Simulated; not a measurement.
**MoS2: stress in a strained cell**

Aim: deform MoS2 (zz strain of -2 %) and compute stress, forces and field gradients with LAPW, PAW and all-electron datasets made for the crystal.

Program: an electronic-structure code. Level of theory: DFT PBE, scalar-relativistic. These are calculated values, not measurements.

### Step 1. Starting point

The structure is trigonal, space group R3m (No. 160). Conventional cell: a = 3.163 Å, b = 3.163 Å, c = 18.370 Å, α = 90.00°, β = 90.00°, γ = 120.00°. Around Mo (site symmetry 3m) lie 6 S at 2.36 Å. S (site symmetry 3m) is surrounded by 3 Mo at 2.36 Å.

As a file:

```cif
data_structure
_symmetry_space_group_name_H-M 'P 1'
_symmetry_Int_Tables_number 1
_cell_length_a 6.3898
_cell_length_b 6.3898
_cell_length_c 6.3898
_cell_angle_alpha 28.660
_cell_angle_beta 28.660
_cell_angle_gamma 28.660
_cell_volume 53.05
loop_
_atom_site_label
_atom_site_type_symbol
_atom_site_fract_x
_atom_site_fract_y
_atom_site_fract_z
_atom_site_occupancy
Mo1 Mo 0.00000 0.00000 0.00000 1
S1 S 0.74840 0.74840 0.74840 1
S2 S 0.58490 0.58490 0.58490 1
```

Atoms are numbered in the order of the input: Mo1, S2, S3.

### Step 2. After the deformation

Space group R3m before, R3m after.

### Step 3. LAPW, all electrons

Contents of input.yaml:

```yaml
crystal:
  lattice:
    - [1.5815003568, 0.9130796567, 6.0008634]
    - [-1.5815003568, 0.9130796567, 6.0008634]
    - [0.0, -1.8261593134, 6.0008634]
  atoms:
    - { symbol: Mo, position: [0.0, 0.0, 0.0] }
    - { symbol: S, position: [0.7484, 0.7484, 0.7484] }
    - { symbol: S, position: [0.5849, 0.5849, 0.5849] }
kpoints:
  mp_grid: { grid: [13, 13, 13] }
  band_path:
    path:
      - [0.0, 0.0, 0.0]
      - [0.5, 0.5, 0.5]
      - [0.8178986191, 0.1821013809, 0.5]
      - [0.5, -0.1821013809, 0.1821013809]
      - [0.5, 0.0, 0.0]
      - [0.0, 0.0, 0.0]
      - [0.3410506904, -0.3410506904, 0.0]
      - [0.6589493096, 0.0, 0.3410506904]
      - [0.5, 0.0, 0.5]
    npoints: 5
scf:
  occupations: { method: fermi_dirac, width: 0.05 }
hamiltonian:
  xc: pbe
  pseudopotentials: { kind: all_electron, lapw: { basis_error: 0.0005 } }
output:
  forces: true
  stress: true
  eigenvalues: true
```

Started as:

```sh
$ dft run input.yaml --threads 1 --pin off --max-ram 4096MiB --backend cpu --events-out ev --progress --plain --runs-dir out
```

What it wrote, cut to the lines that bear on the results:

```text
LAPW: plane waves up to 8.874 Å⁻¹, error target 5.0e-4 eV per atom; small_component_spin mean_spin; S in spheres of 1.049 Å, 14 of its electrons in bands, Dirac shells []; Mo in spheres of 1.296 Å, 30 of its electrons in bands, Dirac shells []
[...]
Pseudopotentials: kind: all_electron
Pseudopotential: Mo, LAPW, valence charge 30, Koelling and Harmon's equation, gaussian nucleus
Pseudopotential: S, LAPW, valence charge 14, Koelling and Harmon's equation, gaussian nucleus
Functional definition: PBE
[...]
Crystal: 3 atoms, lattice volume = 51.993 Å³
Basis set: ecut = 300.00087683541534 eV, 611 PW (Γ), FFT grids on a1−a3, a2−a3, a3, exchange–correlation at level 2
Bands: 35, of which v1, the nominal top of the filled ones, is band 29 counted from 1 (28 counted from 0)
Symmetry: 6 space group operations
Space group: R3m (ITA 160), of the structure as read, at distance tolerance 3.7e-5 Å
k-points: 231 of 2197 (time reversal used)
[...]
SCF iter   1: F=—  HF=-131906.935604 eV  |F-HF|=—  |Δ(HF+E_count)|=         —  Δρ=6.70e-2  dr2=3.01e0  ethr=5.18e-3  ⟨swp⟩=2.0  Hψ=54201  notcnv=0
[...]
the basis was enlarged: its passes take 10.2 MiB over the memory plan, 1 of 1 planned eigensolver slots
[...]
SCF iter  11: F=-131905.621784 eV  HF=-131905.621784 eV  |F-HF|=8.73e-10  |Δ(HF+E_count)|=   1.38e-7  Δρ=5.29e-6  dr2=2.16e-8  ethr=2.07e-10  ⟨swp⟩=3.0  Hψ=24382  notcnv=0
[...]
NSCF: frozen V_eff on 41 k-points
SCF converged after 11 iterations
Free energy (F): -131905.621784 eV
[...]
E sigma→0 (E₀):  -131905.621749 eV
Entropy (-TS):   -0.000070 eV (-0.023 meV/atom)
Fermi energy:    13.270867 eV
[...]
--- Forces (eV/Å), atoms counted from 1 ---
  atom   1  Mo     0.00000000    -0.00000000    -0.00275121
  atom   2  S      0.00000000     0.00000000     1.96172074
  atom   3  S     -0.00000000     0.00000000    -1.95895423
[...]
--- Stress (GPa, compression-positive) ---
        9.585026       0.000000       0.000000
        0.000000       9.585026      -0.000000
        0.000000      -0.000000      20.512576
  P = ⅓ Tr σ = 13.2275 GPa (132.275 kbar)
--- Band table (eV; the first three rows and the last of 231) ---
[...]
```

Run time: 1.8 min. Hardware: 1 thread of Intel Xeon 6975P-C (Granite Rapids), shared host; peak memory 0.99 GiB.

In short: pressure 13.23 GPa; gap 0.36 eV, indirect from T to S0–S2; largest force 1.962 eV/Å.

### Step 4. PAW with frozen cores

Contents of input.yaml:

```yaml
crystal:
  lattice:
    - [1.5815003568, 0.9130796567, 6.0008634]
    - [-1.5815003568, 0.9130796567, 6.0008634]
    - [0.0, -1.8261593134, 6.0008634]
  atoms:
    - { symbol: Mo, position: [0.0, 0.0, 0.0] }
    - { symbol: S, position: [0.7484, 0.7484, 0.7484] }
    - { symbol: S, position: [0.5849, 0.5849, 0.5849] }
kpoints:
  mp_grid: { grid: [13, 13, 13] }
scf:
  occupations: { method: fermi_dirac, width: 0.05 }
hamiltonian:
  xc: pbe
  pseudopotentials: { kind: paw }
output:
  forces: true
  stress: true
  eigenvalues: true
  efg: { contact_densities: true }
```

Started as:

```sh
$ dft run input.yaml --threads 1 --pin off --max-ram 4096MiB --backend cpu --events-out ev --progress --plain --runs-dir out
```

What it wrote, cut to the lines that bear on the results:

```text
[...]
Mo: output.efg is read without spin–orbit coupling, which moves field gradients at and beside such atoms by some per cent and up to a factor of two; PAW files take it under magnetization.noncollinear and magnetization.spin_orbit
[...]
Pseudopotentials: kind: paw
Pseudopotential: Mo, paw, valence charge 14, recommended cutoff 420 eV (normal)
Pseudopotential: S, paw, valence charge 6, recommended cutoff 420 eV (normal)
[... 1 set-up line as earlier in the session ...]
[...]
Crystal: 3 atoms, lattice volume = 51.993 Å³
Basis set: ecut = 420 eV, 999 PW (Γ), FFT grids on a1−a3, a2−a3, a3, exchange–correlation on 48×48×90 points (8 copies of the dense FFT grid, shifted against one another)
Bands: 17, of which v1, the nominal top of the filled ones, is band 13 counted from 1 (12 counted from 0)
[... 1 set-up line as earlier in the session ...]
[...]
--- Stress (GPa, compression-positive) ---
        9.563516       0.000000      -0.000000
        0.000000       9.563516       0.000000
        0.000000      -0.000000      20.496534
  P = ⅓ Tr σ = 13.2079 GPa (132.079 kbar)
--- PAW observables at the nuclei: V_zz in 10²¹ V/m², potentials from the cell's mean, atoms counted from 1 ---
  atom   1  Mo V_zz =    -9.925255   η = 0.0000   by run symmetry: allowed
            electrostatic potential = -6351.857768 V   contact ρ = 595257.704220 e/Å³
  atom   2  S  V_zz =    -6.805462   η = 0.0000   by run symmetry: allowed
            electrostatic potential = -1637.289802 V   contact ρ = 19770.566264 e/Å³
  atom   3  S  V_zz =    -6.644266   η = 0.0000   by run symmetry: allowed
            electrostatic potential = -1637.284331 V   contact ρ = 19770.601346 e/Å³
--- Band table (eV; the first three rows and the last of 231) ---
  k-point 0: bands = ["-50.1099", "-24.2929", "-24.0860", "-24.0860", "-3.9207", "-1.9134", "4.2120", "7.5217", "7.5217", "8.7812", "8.7812", "10.4550", "10.5205", "13.4819", "13.4819", "14.1059", "14.1059"]
[...]
```

Wall time 9.4 s (1 thread of Intel Xeon 6975P-C (Granite Rapids), shared host); peak memory 0.57 GiB.

Read from it: pressure 13.21 GPa; gap on the k mesh 0.47 eV (an odd mesh misses the zone boundary); largest force 1.961 eV/Å; Vzz Mo1 -9.93 (η = 0.00), S2 -6.81 (η = 0.00), S3 -6.64 (η = 0.00) (10²¹ V/m²).

### Step 5. Datasets made for this crystal

Changes to input.yaml since step 4:

```diff
@@ -15,3 +15,3 @@
   xc: pbe
-  pseudopotentials: { kind: paw }
+  pseudopotentials: { kind: all_electron, datasets: crystal }
 output:
```

Started as:

```sh
$ dft run input.yaml --threads 1 --pin off --max-ram 4096MiB --backend cpu --events-out ev --progress --plain --runs-dir out
```

What it wrote, cut to the lines that bear on the results:

```text
[...]
band count auto-derived: 19 (N_el = 26.0; filled up to band 13; 17 by the electrons, moments and atoms)
Mo: output.efg is read without spin–orbit coupling, which moves field gradients at and beside such atoms by some per cent and up to a factor of two; PAW files take it under magnetization.noncollinear and magnetization.spin_orbit
[...]
[... 1 set-up line as earlier in the session ...]
Pseudopotential: Mo, paw, valence charge 14, recommended cutoff 300 eV (normal), Koelling and Harmon's equation, gaussian nucleus
Pseudopotential: S, paw, valence charge 6, recommended cutoff 300 eV (normal), Koelling and Harmon's equation, gaussian nucleus
[... 1 set-up line as earlier in the session ...]
[...]
Crystal: 3 atoms, lattice volume = 51.993 Å³
Basis set: ecut = 300 eV, 611 PW (Γ), FFT grids on a1−a3, a2−a3, a3, exchange–correlation on 36×36×72 points (8 copies of the dense FFT grid, shifted against one another)
[...]
        9.582546       0.000000       0.000000
        0.000000       9.582546      -0.000000
        0.000000      -0.000000      20.510082
  P = ⅓ Tr σ = 13.2251 GPa (132.251 kbar)
--- PAW observables at the nuclei: V_zz in 10²¹ V/m², potentials from the cell's mean, atoms counted from 1 ---
  atom   1  Mo V_zz =    -9.912996   η = 0.0000   by run symmetry: allowed
            electrostatic potential = -6351.931492 V   contact ρ = 595311.803683 e/Å³
  atom   2  S  V_zz =    -6.805460   η = 0.0000   by run symmetry: allowed
            electrostatic potential = -1637.141550 V   contact ρ = 19788.644730 e/Å³
  atom   3  S  V_zz =    -6.646119   η = 0.0000   by run symmetry: allowed
            electrostatic potential = -1637.136246 V   contact ρ = 19788.681057 e/Å³
--- Band table (eV; the first three rows and the last of 231) ---
  k-point 0: bands = ["-48.7519", "-22.9328", "-22.7259", "-22.7259", "-2.5592", "-0.5542", "5.5683", "8.8827", "8.8827", "10.1404", "10.1404", "11.8116", "11.8783", "14.8394", "14.8394", "15.4644", "15.4644"]
[...]
```

Run time: 35 s. Hardware: 1 thread of Intel Xeon 6975P-C (Granite Rapids), shared host; peak memory 1.2 GiB.

This run gives: pressure 13.23 GPa; gap on the k mesh 0.47 eV (an odd mesh misses the zone boundary); largest force 1.962 eV/Å; Vzz Mo1 -9.91 (η = 0.00), S2 -6.81 (η = 0.00), S3 -6.65 (η = 0.00) (10²¹ V/m²).

### Step 6. Stress and forces compared

Stress (GPa, compression positive):

| method | xx | yy | zz | yz | xz | xy |
| --- | --- | --- | --- | --- | --- | --- |
| LAPW | 9.59 | 9.59 | 20.51 | 0.00 | 0.00 | 0.00 |
| PAW | 9.56 | 9.56 | 20.50 | 0.00 | 0.00 | 0.00 |
| crystal datasets | 9.58 | 9.58 | 20.51 | 0.00 | 0.00 | 0.00 |

Forces (eV/Å):

| atom | LAPW x | LAPW y | LAPW z | PAW x | PAW y | PAW z | crystal datasets x | crystal datasets y | crystal datasets z |
| --- | --- | --- | --- | --- | --- | --- | --- | --- | --- |
| Mo1 | 0.000 | 0.000 | -0.003 | 0.000 | 0.000 | -0.003 | 0.000 | 0.000 | -0.003 |
| S2 | 0.000 | 0.000 | 1.962 | 0.000 | 0.000 | 1.961 | 0.000 | 0.000 | 1.962 |
| S3 | 0.000 | 0.000 | -1.959 | 0.000 | 0.000 | -1.958 | 0.000 | 0.000 | -1.959 |

| method | pressure (GPa) | gap on the k mesh (eV) | largest force (eV/Å) | Vzz Mo1 (10²¹ V/m²) | Vzz S2 (10²¹ V/m²) | Vzz S3 (10²¹ V/m²) | SCF cycles, all passes |
| --- | --- | --- | --- | --- | --- | --- | --- |
| LAPW | 13.23 | 0.47 | 1.962 | – | – | – | 11 |
| PAW | 13.21 | 0.47 | 1.961 | -9.93 | -6.81 | -6.64 | 7 |
| crystal datasets | 13.23 | 0.47 | 1.962 | -9.91 | -6.81 | -6.65 | 10 |

### Step 7. What came out

| quantity | value |
| --- | --- |
| pressure | LAPW 13.23, PAW 13.21, crystal datasets 13.23 GPa |
| largest shear or deviatoric stress (LAPW) | 7.29 GPa |

What this shows: The largest part of the stress beyond the pressure is 7.29 GPa in size, in the zz component; the atoms are carried along and not relaxed. No run of the undeformed cell stands beside it, so the pressure holds what the given cell had before the change. PAW: stress within 0.02 GPa of LAPW, forces within 1 meV/Å. Crystal datasets: stress within 0.01 GPa of LAPW, forces within 1 meV/Å.
